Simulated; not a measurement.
**In2Ni3S2: relaxing cell and atoms and elastic constants**

The task, for In2Ni3S2: 2 runs in a chain (relaxing cell and atoms and elastic constants).

Method: DFT LDA, scalar-relativistic, plane waves, PAW.

**The experiment to reproduce.**

From “Quantum Linear Magnetoresistance and Fermi Liquid Behavior in Kagome Metal Ni3In2S2”, 2024, arxiv:2402.10096, for a bulk crystal of In2Ni3S2 at 300 K: lattice constant a 5.37 Å; lattice constant c 13.53 Å.

The results are compared with them further down.

**1. The structure to begin with**

The structure is trigonal, space group R-3m (No. 166). The conventional cell has a = 5.378 Å, b = 5.378 Å, c = 13.482 Å, α = 90.00°, β = 90.00°, γ = 120.00°. Around In (site symmetry -3m) lie 6 Ni at 2.69 Å and 2 S at 3.01 Å. In (site symmetry -3m) has 6 Ni at 2.73 Å as nearest neighbours. Ni (site symmetry 2/m) has 2 S at 2.15 Å as nearest neighbours. Around S (site symmetry 3m) lie 3 Ni at 2.15 Å and 1 In at 3.01 Å.

Coordinates:

```
CELL_PARAMETERS angstrom
2.68884 1.55240 4.49403
-2.68884 1.55240 4.49403
0.00000 -3.10481 4.49403
ATOMIC_POSITIONS crystal
In 0.50000 0.50000 0.50000
In 0.00000 0.00000 0.00000
Ni 0.50000 0.00000 0.00000
Ni 0.00000 0.50000 0.00000
Ni 0.00000 0.00000 0.50000
S 0.72308 0.72308 0.72308
S 0.27692 0.27692 0.27692
```

The structure rests on an entry of the Materials Project (structure only); cell or positions may have been set otherwise for this series.

**2. Relaxing cell and atoms: In2Ni3S2, no spin**

Input file input.yaml:

```yaml
crystal:
  lattice:
    - [2.6888421947, 1.5524037649, 4.4940345138]
    - [-2.6888421947, 1.5524037649, 4.4940345138]
    - [0.0, -3.1048075299, 4.4940345138]
  atoms:
    - { symbol: In, position: [0.5, 0.5, 0.5] }
    - { symbol: In, position: [0.0, 0.0, 0.0] }
    - { symbol: Ni, position: [0.5, 0.0, 0.0] }
    - { symbol: Ni, position: [0.0, 0.5, 0.0] }
    - { symbol: Ni, position: [0.0, 0.0, 0.5] }
    - { symbol: S, position: [0.72308081, 0.72308081, 0.72308081] }
    - { symbol: S, position: [0.27691919, 0.27691919, 0.27691919] }
scf:
  occupations: { method: gaussian, width: 0.1 }
output:
  forces: true
  stress: true
  eigenvalues: true
  write_density: true
  write_potential: true
  elf: true
  volumetric_format: npy
kpoints:
  mp_grid: { grid: [12, 12, 12] }
hamiltonian:
  xc: lda
relax:
  f_tol: 0.003
  max_steps: 60
  cell: { stress_tol: 0.02 }
```

Started as:

```bash
dft run input.yaml --threads 8 --pin off --max-ram 24576MiB --backend cpu --events-out ev --progress --plain --runs-dir out
```

The program printed:

```text
Warning: RAYON_NUM_THREADS=8 ignored (pool sized by the plan → 8); use --threads N
Engine: dft, x86_64-unknown-linux-gnu
Pseudopotentials: kind: paw
Pseudopotential: In, paw, valence charge 13, recommended cutoff 420 eV (normal), In.paw
Pseudopotential: Ni, paw, valence charge 18, recommended cutoff 420 eV (normal), Ni.paw
Pseudopotential: S, paw, valence charge 6, recommended cutoff 420 eV (normal), S.paw
Functional definition: SPW92
  exchange = slater_x
  correlation = pw_c
Crystal: 7 atoms, lattice volume = 112.553 Å³
Basis set: ecut = 420 eV, 2163 PW (Γ)
Bands: 56, of which v1, the nominal top of the filled ones, is band 46 counted from 1 (45 counted from 0)
Symmetry: 12 space group operations
Space group: R-3m (ITA 166), of the structure as read, at distance tolerance 4.8e-5 Å
k-points: 189 of 1728
Non-local potential: In, projectors of the file, l = 0: 2, l = 1: 2, l = 2: 2, l = 3: 2
Non-local potential: Ni, projectors of the file, l = 0: 3, l = 1: 2, l = 2: 3, l = 3: 1
Non-local potential: S, projectors of the file, l = 0: 2, l = 1: 2, l = 2: 2
PAW form: soft (Blöchl's): semilocal exchange-correlation on the pseudo side does not see the compensation charge
PAW frozen core: In, regenerated for the run's functional, and the local potential with it (the file was generated under x = pbe(κ = 0.804, μ = 0.2195149727645171), c = pbe(β = 0.06672455060314922))
PAW frozen core: Ni, regenerated for the run's functional, and the local potential with it (the file was generated under x = pbe(κ = 0.804, μ = 0.2195149727645171), c = pbe(β = 0.06672455060314922))
PAW frozen core: S, regenerated for the run's functional, and the local potential with it (the file was generated under x = pbe(κ = 0.804, μ = 0.2195149727645171), c = pbe(β = 0.06672455060314922))
PAW one-centre angular grid: In, 590 points (default); XC on 64 Gauss nodes
PAW one-centre angular grid: Ni, 590 points (default); XC on 64 Gauss nodes
PAW one-centre angular grid: S, 110 points (default); XC on 64 Gauss nodes
Initial density: superposition of atomic densities (neutral atoms: chi_scale 0, normalization atom), corrected by the library's trained network
Initial wavefunctions: pseudopotential atomic-orbital guess
Functional: x = slater, c = lda
SCF iter   1: F=—  HF=-29976.952424 eV  |F-HF|=—  |Δ(HF+E_count)|=         —  Δρ=1.86e-2  dr2=2.33e-1  ethr=1.77e-3  ⟨swp⟩=6.3  Hψ=40069  notcnv=0  defer=157
preconditioner: auto → Kerker (q_TF=auto, 2.638 Å⁻¹)  [metal: Δε(μ)=0.004 eV  Ē_g=10.801 eV  σ=0.100 eV  W_gap=0.02  n_scr=26 (ndim 8)  ℏωp=28.9 eV  f_vac=0.000  D(μ)=3.69/eV (n_scr^D=26)]
SCF iter   2: F=—  HF=-29976.911494 eV  |F-HF|=—  |Δ(HF+E_count)|=   4.09e-2  Δρ=5.40e-3  dr2=3.46e-2  ethr=2.53e-4  ⟨swp⟩=3.0  Hψ=18512  notcnv=0  defer=370
SCF iter   3: F=—  HF=-29976.903597 eV  |F-HF|=—  |Δ(HF+E_count)|=   7.90e-3  Δρ=1.82e-3  dr2=7.82e-3  ethr=3.76e-5  ⟨swp⟩=1.1  Hψ=10503  notcnv=0  defer=370
SCF iter   4: F=—  HF=-29976.901223 eV  |F-HF|=—  |Δ(HF+E_count)|=   2.37e-3  Δρ=6.92e-4  dr2=7.88e-4  ethr=8.50e-6  ⟨swp⟩=2.0  Hψ=13188  notcnv=0  defer=370
SCF iter   5: F=—  HF=-29976.901010 eV  |F-HF|=—  |Δ(HF+E_count)|=   2.13e-4  Δρ=1.47e-4  dr2=4.30e-5  ethr=8.56e-7  ⟨swp⟩=2.1  Hψ=14107  notcnv=0  defer=370
SCF iter   6: F=—  HF=-29976.901003 eV  |F-HF|=—  |Δ(HF+E_count)|=   6.91e-6  Δρ=5.89e-5  dr2=4.99e-6  ethr=4.67e-8  ⟨swp⟩=2.1  Hψ=17753  notcnv=0  defer=370
SCF iter   7: F=—  HF=-29976.901002 eV  |F-HF|=—  |Δ(HF+E_count)|=   9.51e-7  Δρ=1.71e-5  dr2=4.56e-7  ethr=5.42e-9  ⟨swp⟩=2.5  Hψ=16564  notcnv=0  defer=370
SCF iter   8: F=—  HF=-29976.901002 eV  |F-HF|=—  |Δ(HF+E_count)|=   2.87e-8  Δρ=1.11e-5  dr2=1.74e-7  ethr=1.09e-10  ⟨swp⟩=13.7  Hψ=78717  notcnv=0
SCF iter   9: F=-29976.901002 eV  HF=-29976.901002 eV  |F-HF|=8.02e-9  |Δ(HF+E_count)|=   2.07e-8  Δρ=2.49e-6  dr2=8.41e-9  ethr=1.09e-10  ⟨swp⟩=7.0  Hψ=60428  notcnv=0
SCF 1 converged in 9 iterations: F = -29976.901002 eV  dr2 = 8.41e-9
relax step   1: F+E_penalty+E_count = -29976.90100183 eV  Δ(F+E_penalty+E_count) = +0.000e0 eV  max|allowed force component| = 3.317e-1 eV/Å  Δτ_max = 0.0000 Å  P = -6.053 GPa  Ω = 112.553 Å³  (9 SCF iters, dr2 threshold 1.00e-7 eV, accepted)
[... from here on, the SCF cycles and remarks between the steps are left out ...]
relax step   2: F+E_penalty+E_count = -29976.99920639 eV  Δ(F+E_penalty+E_count) = -9.820e-2 eV  max|allowed force component| = 4.033e-1 eV/Å  Δτ_max = 0.0703 Å  P = +1.301 GPa  Ω = 103.766 Å³  energy of the carried Pulay correction = +3.091e-3 eV  (7 SCF iters, dr2 threshold 7.00e-7 eV, accepted)
relax step   3: F+E_penalty+E_count = -29977.02804969 eV  Δ(F+E_penalty+E_count) = -2.884e-2 eV  max|allowed force component| = 1.659e-2 eV/Å  Δτ_max = 0.0426 Å  P = -0.461 GPa  Ω = 106.257 Å³  energy of the carried Pulay correction = +2.189e-3 eV  (7 SCF iters, dr2 threshold 7.00e-7 eV, accepted)
relax step   4: F+E_penalty+E_count = -29977.02888810 eV  Δ(F+E_penalty+E_count) = -8.384e-4 eV  max|allowed force component| = 9.606e-3 eV/Å  Δτ_max = 0.0011 Å  P = -0.034 GPa  Ω = 105.868 Å³  energy of the carried Pulay correction = +2.329e-3 eV  (6 SCF iters, dr2 threshold 7.00e-7 eV, accepted)
relax step   5: F+E_penalty+E_count = -29977.02895085 eV  Δ(F+E_penalty+E_count) = -6.275e-5 eV  max|allowed force component| = 1.033e-2 eV/Å  Δτ_max = 0.0012 Å  P = -0.027 GPa  Ω = 105.810 Å³  energy of the carried Pulay correction = +2.350e-3 eV  (6 SCF iters, dr2 threshold 1.61e-8 eV, accepted)
relax step   6: F+E_penalty+E_count = -29977.02896010 eV  Δ(F+E_penalty+E_count) = -9.250e-6 eV  max|allowed force component| = 2.088e-5 eV/Å  Δτ_max = 0.0005 Å  P = -0.001 GPa  Ω = 105.807 Å³  energy of the carried Pulay correction = +2.351e-3 eV  (6 SCF iters, dr2 threshold 8.48e-9 eV, accepted)
relax step   7: F+E_penalty+E_count = -29977.02673289 eV  Δ(F+E_penalty+E_count) = +2.227e-3 eV  max|allowed force component| = 5.271e-4 eV/Å  Δτ_max = 0.0000 Å  P = -0.003 GPa  Ω = 105.807 Å³  stress off target by 3.59e-3 GPa  SCF on the basis re-selected at this cell (its energy is not comparable with the rows above)  (7 SCF iters)
basis re-selected at this cell: Δ(F+E_penalty+E_count) = +2.227e-3 eV, ΔP = -0.002 GPa vs the last step (what re-selecting the basis moved, of the pressure what is left beyond the Pulay correction that the steps carried, after the strain that the cell walked since its last selection, with what the two solves' SCF thresholds leave and, on support functions, any second-order correction that the steps lacked; it is no measure of the basis error at this ecutwfc). The dense FFT grid was sized anew with the basis: this SCF ran on 36×36×36 points, the steps before it on 40×40×40, so part of this shift can come from that change (see relax.cell in the input reference). This SCF's stress stands 3.59e-3 GPa from its target on what of the cell is left free (relax.cell.stress_tol is 2.00e-2 GPa) and its largest allowed force component is 5.27e-4 eV/Å (relax.f_tol is 3.00e-3 eV/Å): within both
SCF converged after 7 iterations
Free energy (F): -29977.026733 eV
Harris-Foulkes:  -29977.026733 eV  (|F-HF|=0.00e0)
Internal energy: -29977.009698 eV  (E = F + TS)
E sigma→0 (E₀):  -29977.018215 eV
Entropy (-TS):   -0.017035 eV (-2.434 meV/atom)
Fermi energy:    13.529709 eV
--- Per-component energies (eV) ---
  E_band       = -1004.588526
  E_kinetic    = 1567.905658
  E_local      = -16466.275897  (includes V_loc(G=0)·N_el)
  E_nonlocal   = 2723.903085
  E_hartree    = 7046.436843
  E_xc         = -879.419528
  E_vxc        = -714.100433  (∫ρ·V_xc dr)
  E_paw        = -13865.770253  (= ΣΔE_a)
  E_vpaw       = -2208.896041  (= ΣTr[D̂ρ^β])
  E_aug_tail   = 0.001351  (compensation charges beyond the density's cutoff)
  E_ewald      = -10105.968787
  E_core_change = 2.177829  (= ΣΔE_core)
  E_smearing   = -0.017035  (= −TS)
  E_closure    = 0.000000  (closes the sum)
  Σ components = -29977.026733   (vs F -29977.026733, Δ=0.00e0)
--- Forces (eV/Å), atoms counted from 1 ---
  atom   1  In     0.00000000     0.00000000     0.00000000
  atom   2  In    -0.00000000    -0.00000000    -0.00000000
  atom   3  Ni    -0.00000000    -0.00000000     0.00000000
  atom   4  Ni    -0.00000000    -0.00000000     0.00000000
  atom   5  Ni     0.00000000     0.00000000     0.00000000
  atom   6  S      0.00000000     0.00000000    -0.00052708
  atom   7  S     -0.00000000    -0.00000000     0.00052708
  max |Σ_I F_I| component: 2.60e-18 eV/Å
--- Stress (GPa, compression-positive) ---
       -0.003592       0.000000      -0.000000
        0.000000      -0.003592      -0.000000
       -0.000000      -0.000000      -0.001199
  P = ⅓ Tr σ = -0.0028 GPa (-0.028 kbar)
--- Band table (eV; the first three rows and the last of 189) ---
  k-point 0: bands = ["-89.1196", "-89.1110", "-89.1110", "-50.3528", "-50.3080", "-50.3080", "-49.8168", "-49.8010", "-49.8010", "-49.7616", "-49.7616", "-49.7599", "-1.6185", "-1.0812", "-1.0812", "-1.0451", "-1.0425", "-1.0425", "-0.9318", "-0.9100", "-0.9100", "-0.8059", "-0.8059", "0.2797", "6.1500", "7.3954", "7.4764", "7.4764", "8.5463", "9.1492", "9.7285", "9.7285", "10.5328", "10.5328", "11.0591", "11.2860", "11.2860", "11.4438", "11.6229", "11.6229", "11.7477", "11.7477", "11.9206", "12.1358", "12.1358", "12.7957", "13.2029", "13.2029", "14.1383", "14.2088", "17.4827", "17.4827", "18.6196", "18.6196", "19.0411", "22.7302"]
[... 3 lines left out ...]
--- Relaxed structure (6 steps of the walk, 6 accepted, 1 SCFs on fresh bases) ---
  F+E_penalty+E_count = -29977.02673289 eV   max|allowed force component| = 5.271e-4 eV/Å   (the final SCF, on the basis selected at the relaxed cell)
  cell:  # Å, volume = 105.8073 Å³
    - [2.6314360124957026, 1.5192602901533105, 4.411021611865243]
    - [-2.6314360124957026, 1.5192602901533105, 4.411021611865243]
    - [8.256518608471143e-35, -3.0385205803556974, 4.41102161184834]
  atoms:
    - { symbol: In, position: [0.5000000000000001, 0.5000000000000001, 0.5000000000000002] }
    - { symbol: In, position: [-2.2114916750162396e-19, -2.2114916750162367e-19, -2.2114916749802613e-19] }
    - { symbol: Ni, position: [0.5, 5.551115123125783e-17, 2.7755575615628914e-17] }
    - { symbol: Ni, position: [5.551115123125783e-17, 0.5, 2.7755575615628914e-17] }
    - { symbol: Ni, position: [2.7755575615628914e-17, 2.7755575615628914e-17, 0.5] }
    - { symbol: S, position: [0.7208867722170108, 0.7208867722170108, 0.7208867722170107] }
    - { symbol: S, position: [0.27911322778298925, 0.27911322778298925, 0.2791132277829892] }
```

Run time: 53 s. Hardware: 8 threads of Intel Xeon Platinum 8488C (Sapphire Rapids), shared host; peak memory 1.3 GiB.

Step by step:

```csv
step,E - E(step 1) (eV/cell),largest force component (eV/Å),pressure (GPa),volume (Å³)
1,0.0000,0.3317,-6.05,112.55
2,-0.0982,0.4033,1.30,103.77
3,-0.1270,0.0166,-0.46,106.26
4,-0.1279,0.0096,-0.03,105.87
5,-0.1279,0.0103,-0.03,105.81
6,-0.1280,0.0000,0.00,105.81
7,-0.1257,0.0005,0.00,105.81
```

Step 1 is the start. Step 7 repeats the geometry before it on a plane-wave basis chosen anew for that cell, so its energy need not be comparable with the rows above.

Lengths and angles in the start's conventional setting:

|  | before | after | change |
| --- | --- | --- | --- |
| a (Å) | 5.378 | 5.263 | -2.1 % |
| b (Å) | 5.378 | 5.263 | -2.1 % |
| c (Å) | 13.482 | 13.233 | -1.8 % |
| volume (Å³/atom) | 16.08 | 15.12 | -6.0 % |
| shortest distance (Å) | 2.149 | 2.127 | -1.1 % |
| space group (0.01 Å) | R-3m | R-3m | same |

Forces and stress were held to the start's 12 operations: a distortion of lower symmetry was not tested.

The maps below are laid out on this run's own conventional cell (a, b, c = 5.263, 5.263, 13.233 Å).

Density in a lattice plane of the grid's cell (edges 5.26 and 13.23 Å, at 0.000 of the third edge), which holds In and Ni and S.

Values in e/Å³, 12 rows by 6 columns:
```
 0.42  0.24  0.15  0.13  0.15  0.24
 0.26  0.70  0.69  0.23  0.69  0.70
 0.81  0.67  0.15  0.11  0.15  0.67
 1.08  0.32  0.08  0.13  0.08  0.32
 0.36  0.14  0.15  0.36  0.15  0.14
12.90  0.99  0.79 55.38  0.79  0.99
 0.36  0.14  0.15  0.36  0.15  0.14
 1.08  0.32  0.08  0.13  0.08  0.32
 0.81  0.67  0.15  0.11  0.15  0.67
 0.26  0.70  0.69  0.23  0.69  0.70
 0.42  0.24  0.15  0.13  0.15  0.24
12.95  0.95  0.08  0.08  0.08  0.95
```
Columns run along the first of these edges and rows up along the second, over one cell in 6 and 12 even steps from the bottom left corner. Atoms in the plane (fractional): In at (0.00, 0.50), In at (0.00, 0.00), Ni at (0.50, 0.50), S at (0.00, 0.72), S at (0.00, 0.28).

ELF in the same plane.

Values, 12 rows by 6 columns:
```
0.26 0.28 0.20 0.18 0.20 0.28
0.25 0.19 0.19 0.33 0.19 0.19
0.26 0.74 0.20 0.21 0.20 0.74
0.92 0.70 0.08 0.14 0.08 0.70
0.20 0.15 0.20 0.22 0.20 0.15
0.00 0.26 0.20 0.73 0.20 0.26
0.20 0.15 0.20 0.22 0.20 0.15
0.92 0.70 0.08 0.14 0.08 0.70
0.26 0.74 0.20 0.21 0.20 0.74
0.25 0.19 0.19 0.33 0.19 0.19
0.26 0.28 0.20 0.18 0.20 0.28
0.00 0.27 0.08 0.06 0.08 0.27
```
Columns run along the first of these edges and rows up along the second, over one cell in 6 and 12 even steps from the bottom left corner. Atoms in the plane (fractional): In at (0.00, 0.50), In at (0.00, 0.00), Ni at (0.50, 0.50), S at (0.00, 0.72), S at (0.00, 0.28).

Both are smooth fields of the valence electrons: close to the nuclei they are not physical.

Maxima of ELF outside the ion cores: 0.92 in the shell around S, 0.7 Å from S; 0.86 beside S, off the lines to its neighbours, 0.8 Å from S; 0.85 on the S–Ni line, 0.8 Å from S.

[end of part 1 of 2]
